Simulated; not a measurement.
# ZnO₂: a line through a two-coordinate scan

Aim: follow the energy of ZnO₂ (Pa-3, No. 205; 12 atoms in the cell) along one coordinate, shift of O5 along [1 0 0], with the other held at shift of O5 along [0 0 1] = 0.327 Å.

Method: DFT PBE, scalar-relativistic, plane waves, PAW.

12 further runs of the same task are left out: 12 set aside as unsound or not needed.

### 1 Starting point

The structure is cubic, space group Pa-3 (No. 205). Conventional cell: a = 4.948 Å, b = 4.948 Å, c = 4.948 Å, α = 90.00°, β = 90.00°, γ = 90.00°. Zn (site symmetry -3) has 6 O at 2.13 Å as nearest neighbours. Around O (site symmetry 3) lie 1 O at 1.49 Å and 3 Zn at 2.13 Å.

Coordinates:

```
Zn O
1.0
     4.94827    0.00000    0.00000
     0.00000    4.94827    0.00000
     0.00000    0.00000    4.94827
Zn O
4 8
Direct
  0.00000 0.50000 0.50000
  0.50000 0.50000 0.00000
  0.50000 0.00000 0.50000
  0.00000 0.00000 0.00000
  0.41288 0.08712 0.91288
  0.08712 0.91288 0.41288
  0.91288 0.41288 0.08712
  0.58712 0.58712 0.58712
  0.41288 0.41288 0.41288
  0.08712 0.58712 0.91288
  0.91288 0.08712 0.58712
  0.58712 0.91288 0.08712
```

It goes back to an entry of the Materials Project, which need not be the stable form.

This cell was relaxed beforehand with the same method: volume 10.10 Å³/atom, gap on the mesh 2.21 eV.

### 2 Plan of the line

Atoms count from 1 in the order of the input.

One atom moved over a plane, all else fixed.

- shift of O5 along [1 0 0]: 7 values from −0.490 to 0.490 Å
- shift of O5 along [0 0 1]: 7 values from −0.490 to 0.490 Å

Nothing else is relaxed (all other atoms fixed). Energies count from the relaxed crystal. Points are written as (first, second).

### 3 The run at (−0.490 Å, 0.327 Å)

input.yaml

```yaml
crystal:
  lattice:
    - [4.9482654071, 0.0, 0.0]
    - [0.0, 4.9482654071, 0.0]
    - [0.0, 0.0, 4.9482654071]
  atoms:
    - { symbol: Zn, position: [0.0, 0.5, 0.5] }
    - { symbol: Zn, position: [0.5, 0.5, 0.0] }
    - { symbol: Zn, position: [0.5, 0.0, 0.5] }
    - { symbol: Zn, position: [0.0, 0.0, 0.0] }
    - { symbol: O, position: [0.3138540634, 0.0871213371, 0.9789017989] }
    - { symbol: O, position: [0.0871213371, 0.9128786629, 0.4128786629] }
    - { symbol: O, position: [0.9128786629, 0.4128786629, 0.0871213371] }
    - { symbol: O, position: [0.5871213371, 0.5871213371, 0.5871213371] }
    - { symbol: O, position: [0.4128786629, 0.4128786629, 0.4128786629] }
    - { symbol: O, position: [0.0871213371, 0.5871213371, 0.9128786629] }
    - { symbol: O, position: [0.9128786629, 0.0871213371, 0.5871213371] }
    - { symbol: O, position: [0.5871213371, 0.9128786629, 0.0871213371] }
basis:
  ecutwfc: 420
kpoints:
  mp_grid: { grid: [6, 6, 6] }
hamiltonian:
  xc: pbe
  pseudopotentials: { kind: paw, paw: { folder: soft_1 } }
scf:
  occupations: { method: gaussian, width: 0.05 }
output:
  forces: true
  stress: true
  eigenvalues: true
```

Command:

```console
$ dft run input.yaml --threads 4 --pin off --max-ram 8192MiB --backend cpu --events-out ev --progress --plain --runs-dir out
```

The program printed, cut to the lines that bear on the results:

```text
Warning: RAYON_NUM_THREADS=4 ignored (pool sized by the plan → 4); use --threads N
[...]
Pseudopotentials: kind: paw
Pseudopotential: Zn, paw, valence charge 12, recommended cutoff 420 eV (normal), <dir>
Pseudopotential: O, paw, valence charge 6, recommended cutoff 420 eV (normal), <dir>
Functional definition: PBE
[...]
Crystal: 12 atoms, lattice volume = 121.160 Å³
Basis set: ecut = 420 eV, 2373 PW (Γ), exchange–correlation on 72×72×72 points (8 copies of the dense FFT grid, shifted against one another)
Bands: 60, of which v1, the nominal top of the filled ones, is band 48 counted from 1 (47 counted from 0)
Symmetry: 1 space group operations
Space group: P1 (ITA 1), of the structure as read, at distance tolerance 4.9e-5 Å
[...]
E sigma→0 (E₀):  -17802.338799 eV
Fermi energy:    8.653752 eV
[...]
--- Forces (eV/Å), atoms counted from 1 ---
  atom   1  Zn     0.05831564     0.02726603     0.02805652
  atom   2  Zn    -0.19933248    -0.01435599     0.09216652
  atom   3  Zn    -0.06694394    -0.05405086    -0.24505999
  atom   4  Zn    -7.47352964    -1.94353558     0.41988422
  atom   5  O     10.11309696     1.85066235    -1.38283642
  atom   6  O     -0.40420713    -0.12501787     0.91497931
  atom   7  O     -0.47694088     0.17382582    -0.05379963
  atom   8  O     -0.11048184     0.04532751     0.29376225
[...]
--- Stress (GPa, compression-positive) ---
       10.994549       5.421894      -1.814223
        5.421894       2.001249      -0.485955
       -1.814221      -0.485954       2.061186
  P = ⅓ Tr σ = 5.0190 GPa (50.190 kbar)
--- Band table (eV; the first three rows and the last of 112) ---
[...]
```

It took 58 s on 4 threads of Arm Neoverse N1, shared host; peak memory 0.82 GiB.

On the map this point reads 2.13 eV.

### 4 Grid point (−0.327 Å, 0.327 Å)

Changes to input.yaml since step 3:

```diff
@@ -10,3 +10,3 @@
     - { symbol: Zn, position: [0.0, 0.0, 0.0] }
-    - { symbol: O, position: [0.3138540634, 0.0871213371, 0.9789017989] }
+    - { symbol: O, position: [0.3468555269, 0.0871213371, 0.9789017989] }
     - { symbol: O, position: [0.0871213371, 0.9128786629, 0.4128786629] }
```

Command:

```console
$ dft run input.yaml --threads 4 --pin off --max-ram 8192MiB --backend cpu --events-out ev --progress --plain --runs-dir out
```

The program printed, cut to the lines that bear on the results:

```text
Warning: RAYON_NUM_THREADS=4 ignored (pool sized by the plan → 4); use --threads N
[...]
Pseudopotentials: kind: paw
Pseudopotential: Zn, paw, valence charge 12, recommended cutoff 420 eV (normal), <dir>
Pseudopotential: O, paw, valence charge 6, recommended cutoff 420 eV (normal), <dir>
Functional definition: PBE
[...]
Crystal: 12 atoms, lattice volume = 121.160 Å³
[...]
  atom   5  O      4.91143532     0.79345971    -1.37046562
  atom   6  O     -0.25606208    -0.11130223     0.66447978
  atom   7  O     -0.37040993     0.12337809    -0.01383248
  atom   8  O     -0.09759493     0.07116135     0.29173521
[...]
--- Stress (GPa, compression-positive) ---
        3.779544       2.869295      -0.989504
        2.869293       0.856788      -0.393547
       -0.989503      -0.393547       1.885865
  P = ⅓ Tr σ = 2.1741 GPa (21.741 kbar)
--- Band table (eV; the first three rows and the last of 112) ---
[...]
```

It took 52 s on 4 threads of Arm Neoverse N1, shared host; peak memory 0.81 GiB.

Energy on the map's scale: 0.94 eV.

### 5 Point (−0.163 Å, 0.327 Å)

Changes to input.yaml since step 4:

```diff
@@ -10,3 +10,3 @@
     - { symbol: Zn, position: [0.0, 0.0, 0.0] }
-    - { symbol: O, position: [0.3468555269, 0.0871213371, 0.9789017989] }
+    - { symbol: O, position: [0.3798771994, 0.0871213371, 0.9789017989] }
     - { symbol: O, position: [0.0871213371, 0.9128786629, 0.4128786629] }
```

Command:

```console
$ dft run input.yaml --threads 4 --pin off --max-ram 8192MiB --backend cpu --events-out ev --progress --plain --runs-dir out
```

The program printed, cut to the lines that bear on the results:

```text
[...]
SCF converged after 11 iterations
Free energy (F): -17804.004735 eV
[...]
E sigma→0 (E₀):  -17804.004735 eV
Fermi energy:    9.307479 eV
[...]
--- Forces (eV/Å), atoms counted from 1 ---
  atom   1  Zn     0.02596054     0.01503090    -0.01172924
  atom   2  Zn    -0.03235726    -0.02054318     0.04730176
  atom   3  Zn    -0.02166805    -0.02024245     0.01197332
[...]
  atom   5  O      0.89642314     1.15433236    -2.07236460
  atom   6  O     -0.12331383    -0.07702262     0.49127435
  atom   7  O     -0.19241875     0.07433458    -0.00467918
  atom   8  O     -0.07339028     0.08706223     0.29197031
[...]
--- Stress (GPa, compression-positive) ---
        1.839618       0.300552       0.581551
        0.300552       1.098844      -1.104549
        0.581551      -1.104548       2.021986
  P = ⅓ Tr σ = 1.6535 GPa (16.535 kbar)
--- Band table (eV; the first three rows and the last of 112) ---
[...]
```

Wall time 54 s (4 threads of Arm Neoverse N1, shared host); peak memory 0.81 GiB.

Energy on the map's scale: 0.47 eV.

### 6 Changed: ecutwfc 350 eV, occupations.method tetrahedron, width left out

Changes to input.yaml since step 5:

```diff
@@ -19,3 +19,3 @@
 basis:
-  ecutwfc: 420
+  ecutwfc: "350 eV"
 kpoints:
@@ -26,6 +26,6 @@
 scf:
-  occupations: { method: gaussian, width: 0.05 }
+  occupations: { method: tetrahedron }
 output:
   forces: true
+  eigenvalues: true
   stress: true
-  eigenvalues: true
```

Command:

```console
$ dft run input.yaml --threads 4 --pin off --max-ram 8192MiB --backend cpu --events-out ev --progress --plain --runs-dir out
```

The program printed:

```text
Warning: output.forces, output.stress, relax.cell or npt_langevin: where a Kohn–Sham band that disperses or a degenerate level is filled in part under the method tetrahedron, the forces or the stress that this run publishes need not agree with its energy (scf.occupations.method in the input reference, under Limitations); prefer a smearing scheme for the forces or the stress
Warning: basis.ecutwfc = 350 eV is below the records' recommended 420 eV, and the density's cutoff is lower with it unless basis.ecutrho_ratio is high enough to keep the records' density cutoff: compare with a run at a higher cutoff
Warning: RAYON_NUM_THREADS=4 ignored (pool sized by the plan → 4); use --threads N
Engine: dft, aarch64-unknown-linux-gnu
Pseudopotentials: kind: paw
Pseudopotential: Zn, paw, valence charge 12, recommended cutoff 420 eV (normal), <dir>
Pseudopotential: O, paw, valence charge 6, recommended cutoff 420 eV (normal), <dir>
Functional definition: PBE
  parameter kappa = 0.804
  parameter beta = 0.06672455060314922
  exchange = pbe_x(kappa = kappa, mu = beta*pi^2/3)
  correlation = pbe_c(beta = beta)
Crystal: 12 atoms, lattice volume = 121.160 Å³
Basis set: ecut = 350 eV, 1791 PW (Γ), exchange–correlation on 64×64×64 points (8 copies of the dense FFT grid, shifted against one another)
Bands: 60, of which v1, the nominal top of the filled ones, is band 48 counted from 1 (47 counted from 0)
Symmetry: 1 space group operations
Space group: P1 (ITA 1), of the structure as read, at distance tolerance 4.9e-5 Å
k-points: 112 of 216 (time reversal used)
Non-local potential: Zn, projectors of the file, l = 0: 2, l = 1: 2, l = 2: 3, l = 3: 1
Non-local potential: O, projectors of the file, l = 0: 2, l = 1: 2, l = 2: 1
PAW form: soft (Blöchl's): semilocal exchange-correlation on the pseudo side does not see the compensation charge
PAW one-centre angular grid: Zn, 590 points (default); XC on 64 Gauss nodes
PAW one-centre angular grid: O, 110 points (default); XC on 64 Gauss nodes
Initial density: superposition of atomic densities (chi_scale 0.1, normalization cell, long waves kept (reshape's long-wave potential 0.03 eV rms))
Initial wavefunctions: pseudopotential atomic-orbital guess
Functional: x = pbe(κ = 0.804, μ = 0.2195149727645171), c = pbe(β = 0.06672455060314922)
SCF iter   1: F=—  HF=-17811.115709 eV  |F-HF|=—  |Δ(HF+E_count)|=         —  Δρ=1.72e-1  dr2=2.06e1  ethr=3.10e-3  ⟨swp⟩=6.1  Hψ=25564  notcnv=0  defer=74
preconditioner: auto → Resta (q_TF=auto, 2.624 Å⁻¹)  ε∞=6.0  [insulator: Δε(μ)=1.973 eV  Ē_g=14.772 eV  n_scr=32 (ndim 8)  ℏωp=33.1 eV  f_vac=0.000  ε∞_Penn≈6.0]
SCF iter   2: F=—  HF=-17804.578138 eV  |F-HF|=—  |Δ(HF+E_count)|=    6.54e0  Δρ=6.12e-2  dr2=2.10e0  ethr=3.10e-3  ⟨swp⟩=3.0  Hψ=14555  notcnv=0  defer=580
SCF iter   3: F=—  HF=-17803.614463 eV  |F-HF|=—  |Δ(HF+E_count)|=   9.64e-1  Δρ=3.00e-2  dr2=6.52e-1  ethr=2.19e-3  ⟨swp⟩=2.0  Hψ=12296  notcnv=0  defer=592
SCF iter   4: F=—  HF=-17803.476671 eV  |F-HF|=—  |Δ(HF+E_count)|=   1.38e-1  Δρ=9.87e-3  dr2=4.46e-2  ethr=6.80e-4  ⟨swp⟩=3.0  Hψ=11715  notcnv=0  defer=592
SCF iter   5: F=—  HF=-17803.501516 eV  |F-HF|=—  |Δ(HF+E_count)|=   2.48e-2  Δρ=3.25e-3  dr2=1.01e-2  ethr=4.65e-5  ⟨swp⟩=2.1  Hψ=12761  notcnv=0  defer=604
SCF iter   6: F=—  HF=-17803.501141 eV  |F-HF|=—  |Δ(HF+E_count)|=   3.75e-4  Δρ=1.14e-3  dr2=1.02e-3  ethr=1.05e-5  ⟨swp⟩=2.5  Hψ=12064  notcnv=0  defer=604
SCF iter   7: F=—  HF=-17803.501345 eV  |F-HF|=—  |Δ(HF+E_count)|=   2.04e-4  Δρ=5.89e-4  dr2=2.95e-4  ethr=1.06e-6  ⟨swp⟩=2.6  Hψ=12238  notcnv=0  defer=604
SCF iter   8: F=—  HF=-17803.501443 eV  |F-HF|=—  |Δ(HF+E_count)|=   9.80e-5  Δρ=1.68e-4  dr2=3.05e-5  ethr=3.07e-7  ⟨swp⟩=2.3  Hψ=11657  notcnv=0  defer=604
SCF iter   9: F=—  HF=-17803.501749 eV  |F-HF|=—  |Δ(HF+E_count)|=   3.06e-4  Δρ=8.09e-5  dr2=6.27e-6  ethr=3.18e-8  ⟨swp⟩=3.0  Hψ=12618  notcnv=0  defer=604
SCF iter  10: F=—  HF=-17803.501749 eV  |F-HF|=—  |Δ(HF+E_count)|=   1.51e-7  Δρ=3.31e-5  dr2=9.89e-7  ethr=6.53e-9  ⟨swp⟩=2.4  Hψ=12197  notcnv=0  defer=604
SCF iter  11: F=—  HF=-17803.501749 eV  |F-HF|=—  |Δ(HF+E_count)|=   1.84e-7  Δρ=1.45e-5  dr2=1.52e-7  ethr=1.03e-9  ⟨swp⟩=2.5  Hψ=11374  notcnv=0  defer=604
SCF iter  12: F=-17803.501749 eV  HF=-17803.501749 eV  |F-HF|=1.15e-8  |Δ(HF+E_count)|=   3.35e-8  Δρ=3.67e-6  dr2=1.41e-8  ethr=1.04e-10  ⟨swp⟩=9.6  Hψ=29279  notcnv=0
SCF 1 converged in 12 iterations: F = -17803.501749 eV  dr2 = 1.41e-8
SCF converged after 12 iterations
Stability not checked: this state was not tested for a lower state beside it, because cold or Methfessel-Paxton smearing, or corrected tetrahedra, fill the levels in a way that the test cannot read (fill_not_monotonic; see scf.lower_state_search)
Free energy (F): -17803.501749 eV
Harris-Foulkes:  -17803.501749 eV  (|F-HF|=1.15e-8)
Internal energy: -17803.501749 eV  (E = F + TS)
E sigma→0 (E₀):  -17803.501749 eV
Fermi energy:    8.389593 eV
--- Per-component energies (eV) ---
  E_band       = 107.280829
  E_kinetic    = 1925.870240
  E_local      = -9633.728228  (includes V_loc(G=0)·N_el)
  E_nonlocal   = 3720.047940
  E_hartree    = 3527.891881
  E_xc         = -878.634552
  E_vxc        = -924.719617  (∫ρ·V_xc dr)
  E_paw        = -8897.637588  (= ΣΔE_a)
  E_vpaw       = -2035.984830  (= ΣTr[D̂ρ^β])
  E_aug_tail   = 0.011538  (compensation charges beyond the density's cutoff)
  E_ewald      = -7567.322979
  E_smearing   = -0.000000  (= −TS)
  E_closure    = -0.000000  (closes the sum)
  Σ components = -17803.501749   (vs F -17803.501749, Δ=0.00e0)
--- Forces (eV/Å), atoms counted from 1 ---
  atom   1  Zn     0.02586800     0.01488231    -0.01178814
  atom   2  Zn    -0.03220297    -0.02027809     0.04749636
  atom   3  Zn    -0.02313307    -0.01898475     0.01640053
  atom   4  Zn    -0.86489300    -0.22267561     0.07512824
  atom   5  O      0.89223203     1.15349841    -2.07867663
  atom   6  O     -0.13843512    -0.06527145     0.50537464
  atom   7  O     -0.18159125     0.08794183    -0.01736075
  atom   8  O     -0.08570832     0.07445263     0.27899372
  atom   9  O      0.12538122    -0.07022339     0.24533962
  atom  10  O     -0.07185721    -0.09274079    -0.05443781
  atom  11  O     -0.14727779    -0.01408805     0.07830594
  atom  12  O      0.50166303    -0.82646211     0.91527231
  max |Σ_I F_I| component: 5.09e-5 eV/Å
--- Stress (GPa, compression-positive) ---
        1.790549       0.278541       0.591444
        0.278542       1.074088      -1.116933
        0.591444      -1.116933       1.971589
  P = ⅓ Tr σ = 1.6121 GPa (16.121 kbar)
--- Band table (eV; the first three rows and the last of 112) ---
  k-point 0: bands = ["-14.2016", "-13.6070", "-13.3514", "-13.2904", "-7.7698", "-7.6905", "-7.5185", "-7.2209", "0.4008", "0.6698", "0.7091", "0.7755", "1.6756", "1.7692", "1.9081", "2.1721", "2.2582", "2.2730", "2.2945", "2.3426", "2.5203", "2.6654", "2.7576", "2.8031", "2.8240", "2.9023", "2.9594", "2.9925", "3.0079", "3.0250", "3.0556", "3.0889", "3.1079", "3.1411", "3.3844", "3.4530", "3.5721", "3.6160", "3.6661", "4.0218", "4.9504", "5.0615", "5.4260", "7.7898", "7.9253", "8.0360", "8.2310", "8.3896", "10.8347", "11.4465", "11.5080", "11.6054", "12.3445", "14.2311", "14.9452", "15.4342", "17.6564", "17.9083", "18.3966", "19.0331"]
  k-point 1: bands = ["-14.1668", "-13.6165", "-13.3456", "-13.3104", "-7.7714", "-7.6873", "-7.5370", "-7.2468", "0.3796", "0.6353", "0.6714", "0.7431", "1.6080", "1.6871", "1.8313", "2.0954", "2.1837", "2.2621", "2.3077", "2.3511", "2.4403", "2.5249", "2.7064", "2.7778", "2.8144", "2.8488", "2.9444", "3.0040", "3.0096", "3.0521", "3.1070", "3.1339", "3.1525", "3.1726", "3.4630", "3.5398", "3.6487", "3.8067", "3.9095", "4.1746", "5.2056", "5.2839", "5.4754", "7.7042", "7.8077", "7.9606", "8.0146", "8.3635", "10.5962", "11.4377", "11.5244", "11.9016", "12.3746", "14.1790", "14.8359", "15.3875", "17.5014", "17.8708", "18.2747", "18.4272"]
  k-point 2: bands = ["-14.0834", "-13.6510", "-13.3481", "-13.3337", "-7.7752", "-7.6705", "-7.5814", "-7.2985", "0.3113", "0.4881", "0.6294", "0.7071", "1.5216", "1.6541", "1.7437", "1.8365", "2.1268", "2.1796", "2.2565", "2.3438", "2.4283", "2.5552", "2.5931", "2.7469", "2.8167", "2.8310", "2.9230", "2.9937", "3.0079", "3.0841", "3.1229", "3.1506", "3.2493", "3.3200", "3.4840", "3.5556", "3.7174", "3.9920", "4.3935", "4.5993", "5.5584", "5.9143", "5.9547", "7.2466", "7.4241", "7.4949", "7.9701", "8.3206", "10.5417", "11.2111", "11.5387", "12.0916", "12.7488", "13.9547", "14.6024", "15.3132", "17.0790", "17.6751", "18.0547", "18.2698"]
  k-point 111: bands = ["-13.9077", "-13.4636", "-13.4599", "-13.3784", "-7.9388", "-7.8721", "-7.7938", "-7.5000", "0.4803", "0.6208", "0.6731", "0.8440", "1.1956", "1.3961", "1.4543", "1.5060", "1.5344", "1.5737", "1.6316", "1.6768", "2.7539", "2.7926", "2.8791", "2.9682", "2.9729", "3.0052", "3.0243", "3.0371", "3.0505", "3.0705", "3.1029", "3.1433", "3.9893", "4.0102", "4.0537", "4.0768", "5.3075", "5.5454", "5.6074", "5.6178", "5.9455", "6.0922", "6.0995", "6.1664", "6.2350", "6.2689", "6.5157", "6.9639", "11.5602", "11.6739", "11.7231", "12.3470", "13.6592", "14.3679", "14.5208", "14.9410", "15.0791", "15.1427", "15.1746", "15.9813"]
```

Wall time 42 s (4 threads of Arm Neoverse N1, shared host); peak memory 0.68 GiB.

```tsv
run	ending	energy change	pressure (GPa)	gap (eV)	force (eV/Å)	cycles	time
step 5	converged	0	1.7	1.84	2.54	11	54 s
variant	converged	+41.9 meV/atom (σ→0)	1.6	1.83	2.54	12	42 s
```

Changing the cutoff and smearing moves the energy by +41.9 meV/atom (σ→0 values). The log warns that the cutoff is under what these potentials recommend, so the shift holds truncation error. These settings are too coarse to quote as the system's properties.

(Part 1 of 3 ends here.)
